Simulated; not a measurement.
# Sr3PRh: what a guessed cell relaxes into, part 2 of 2

Aim: relax a trial structure of Sr3PRh and see where it ends.

DFT PBE, scalar-relativistic, plane waves, PAW. The steps go on from the part before.

## Step 4: Spin check on a coarse mesh

File input.yaml:

```yaml
crystal:
  lattice:
    - [5.5425260647, 0.0, 0.0]
    - [0.0, 5.5425260647, 0.0]
    - [0.0, 0.0, 5.5425260647]
  atoms:
    - { symbol: Sr, position: [0.5, 0.5, 0.0] }
    - { symbol: Sr, position: [0.5, 0.0, 0.5] }
    - { symbol: Sr, position: [0.0, 0.5, 0.5] }
    - { symbol: P, position: [0.0, 0.0, 0.0] }
    - { symbol: Rh, position: [0.5, 0.5, 0.5], spin: 1.0 }
basis:
  ecutwfc: 420
kpoints:
  mp_grid: { grid: [4, 4, 4] }
hamiltonian:
  xc: pbe
scf:
  occupations: { method: gaussian, width: 0.1 }
  lower_state_search: "off"
output:
  forces: true
  stress: true
  eigenvalues: true
  populations: true
magnetization:
  spin_polarized: true
```

Started as:

```sh
$ dft run input.yaml --threads 1 --pin off --max-ram 2048MiB --backend cpu --events-out ev --progress --plain --runs-dir out
```

Standard output, cut to the lines that bear on the results:

```text
[...]
SCF converged after 15 iterations
Magnetization: 0.0000 μB (26.0000 up, 26.0000 down)
Absolute magnetization: 0.0000 μB (∫|ρ↑−ρ↓|, with the PAW one-centre terms)
Spin contamination: 0.0000 ħ² per cell (⟨S²⟩ above its minimum at these occupations)
Per-site moments (μB) at R_I (Å): [(4.647192425736809e-7, 1.1431460008443748), (4.64719242660374e-7, 1.1431460008443748), (4.647192427499552e-7, 1.1431460008443748), (-5.03578822295736e-6, 1.6166525781666805), (-9.343401289976577e-7, 1.1431460008443748)]
Free energy (F): -17792.174250 eV
[...]
E sigma→0 (E₀):  -17792.169906 eV
Entropy (-TS):   -0.008688 eV (-1.738 meV/atom)
Fermi energy:    6.648944 eV
[...]
--- Forces (eV/Å), atoms counted from 1 ---
  atom   1  Sr     0.00000000    -0.00000000     0.00000000
  atom   2  Sr     0.00000000    -0.00000000     0.00000000
  atom   3  Sr     0.00000000    -0.00000000     0.00000000
  atom   4  P     -0.00000000    -0.00000000    -0.00000000
  atom   5  Rh     0.00000000    -0.00000000    -0.00000000
[...]
--- Stress (GPa, compression-positive) ---
        0.200223      -0.000000       0.000000
        0.000000       0.200223       0.000000
        0.000000       0.000000       0.200223
  P = ⅓ Tr σ = 0.2002 GPa (2.002 kbar)
--- Band table (eV; the first three rows and the last of 20) ---
[...]
--- Löwdin populations: 5 sites ---
  site symbol       q [e]    m [muB]
     0     Sr      8.6295     0.0000
     1     Sr      8.6295     0.0000
     2     Sr      8.6295     0.0000
     3      P      6.4194    -0.0000
     4     Rh     18.5607     0.0000
  spilling = 0.021757 (of n_electrons = 52.000000)
```

It took 14 s on 1 thread of Arm Neoverse V1, shared host; peak memory 0.44 GiB.

By site:

```tsv
atom	Löwdin electrons
Sr1	8.63
Sr2	8.63
Sr3	8.63
P4	6.42
Rh5	18.56
```

The Löwdin counts miss 1.13 of the 52 electrons, which the atomic orbitals do not span, so they are no charges.

The same cell is solved with trial moments on Rh. The largest site moment that stays is 0.00 μB and the cell's total 0.00 μB. The workflow keeps spin only above 0.25 μB on a site, so the next run goes without spin.

## Step 5: Full relaxation

The end of the coarse run is made exact in the group found at a tolerance of 0.06 Å and reduced to its primitive cell.

File input.yaml:

```yaml
crystal:
  lattice:
    - [5.5425260647, 0.0, 0.0]
    - [0.0, 5.5425260647, 0.0]
    - [0.0, 0.0, 5.5425260647]
  atoms:
    - { symbol: Sr, position: [0.5, 0.5, 0.0] }
    - { symbol: Sr, position: [0.5, 0.0, 0.5] }
    - { symbol: Sr, position: [0.0, 0.5, 0.5] }
    - { symbol: P, position: [0.0, 0.0, 0.0] }
    - { symbol: Rh, position: [0.5, 0.5, 0.5] }
basis:
  ecutwfc: 420
kpoints:
  mp_grid: { grid: [8, 8, 8] }
hamiltonian:
  xc: pbe
scf:
  occupations: { method: gaussian, width: 0.1 }
output:
  forces: true
  stress: true
  eigenvalues: true
relax:
  adjacent_minimum: "off"
  f_tol: 0.01
  max_steps: 80
  cell: { stress_tol: 0.05 }
```

Started as:

```sh
$ dft run input.yaml --threads 1 --pin off --max-ram 2048MiB --backend cpu --events-out ev --progress --plain --runs-dir out
```

Standard output, cut to the lines that bear on the results:

```text
Warning: RAYON_NUM_THREADS=1 ignored (pool sized by the plan → 1); use --threads N
[...]
[... 5 set-up lines as earlier in the session ...]
[...]
Crystal: 5 atoms, lattice volume = 170.264 Å³
Basis set: ecut = 420 eV, 3287 PW (Γ), exchange–correlation on 80×80×80 points (8 copies of the dense FFT grid, shifted against one another)
Bands: 32, of which v1, the nominal top of the filled ones, is band 26 counted from 1 (25 counted from 0)
[... 1 set-up line as earlier in the session ...]
Space group: Pm-3m (ITA 221), of the structure as read, at distance tolerance 5.5e-5 Å
k-points: 35 of 512
[...]
       -0.000000       0.042172       0.000000
        0.000000       0.000000       0.042172
  P = ⅓ Tr σ = 0.0422 GPa (0.422 kbar)
--- Band table (eV; the first three rows and the last of 35) ---
[...]
--- Relaxed structure (2 steps of the walk, 2 accepted, 1 SCFs on fresh bases) ---
  F+E_penalty+E_count = -17792.20748907 eV   max|allowed force component| = 3.618e-29 eV/Å   (the final SCF, on the basis selected at the relaxed cell)
  cell:  # Å, volume = 171.1823 Å³
    - [5.552471296495615, -6.419766481290786e-35, 0.0]
    - [-6.419766481290786e-35, 5.552471296495615, 0.0]
    - [0.0, 0.0, 5.552471296495615]
  atoms:
    - { symbol: Sr, position: [0.5000000000000001, 0.5000000000000001, 4.5245096775019825e-39] }
    - { symbol: Sr, position: [0.5000000000000001, 6.306035363018335e-38, 0.5000000000000001] }
    - { symbol: Sr, position: [2.569921496821127e-36, 0.5000000000000001, 0.5000000000000001] }
    - { symbol: P, position: [-1.4478430968006348e-37, -4.863847903314633e-38, -1.3121078064755753e-37] }
    - { symbol: Rh, position: [0.5000000000000001, 0.5000000000000001, 0.5000000000000001] }
```

Run time: 39 s. Hardware: 1 thread of Arm Neoverse V1, shared host; peak memory 0.48 GiB.

The steps of the relaxation:

| step | energy from step 1 (eV/cell) | largest force component (eV/Å) | pressure (GPa) | volume (Å³) |
| --- | --- | --- | --- | --- |
| 1 | 0.0000 | 0.0000 | 0.21 | 170.26 |
| 2 | -0.0007 | 0.0000 | 0.04 | 171.18 |
| 3 | -0.0007 | 0.0000 | 0.04 | 171.18 |

Step 1 is the start. Step 3 repeats the geometry before it on a plane-wave basis chosen anew for that cell, so its energy need not be comparable with the rows above.

|  | before | after | change |
| --- | --- | --- | --- |
| a (Å) | 5.543 | 5.552 | +0.2 % |
| b (Å) | 5.543 | 5.552 | +0.2 % |
| c (Å) | 5.543 | 5.552 | +0.2 % |
| volume (Å³/atom) | 34.05 | 34.24 | +0.5 % |
| shortest distance (Å) | 2.771 | 2.776 | +0.2 % |
| space group (0.01 Å) | Pm-3m | Pm-3m | same |

Forces and stress were held to the start's 48 operations: a distortion of lower symmetry was not tested.

## Step 6: Summary of results

What follows sums up all 2 parts. Changes of volume or cell count from the first structure of part 1.

| quantity | value |
| --- | --- |
| symmetry at the end (tolerance 0.05 Å) | space group Pm-3m (No. 221) |
| conventional cell | a = 5.552 Å, b = 5.552 Å, c = 5.552 Å, α = 90.00°, β = 90.00°, γ = 90.00° |
| volume | 34.24 Å³/atom |
| energy over the elements, black P | -0.20 eV/atom |
| gap on the mesh | none (metal) |

What this shows: The space group Pm-3m (No. 221) is kept, and the volume per atom grows by 18.1 % from the first guess. It lies below the elements, which doesn't yet make it stable: competing phases were not computed in this session. No finished test with a distortion of lower symmetry is shown, so the end may be a saddle point. Other magnetic orders were not searched.
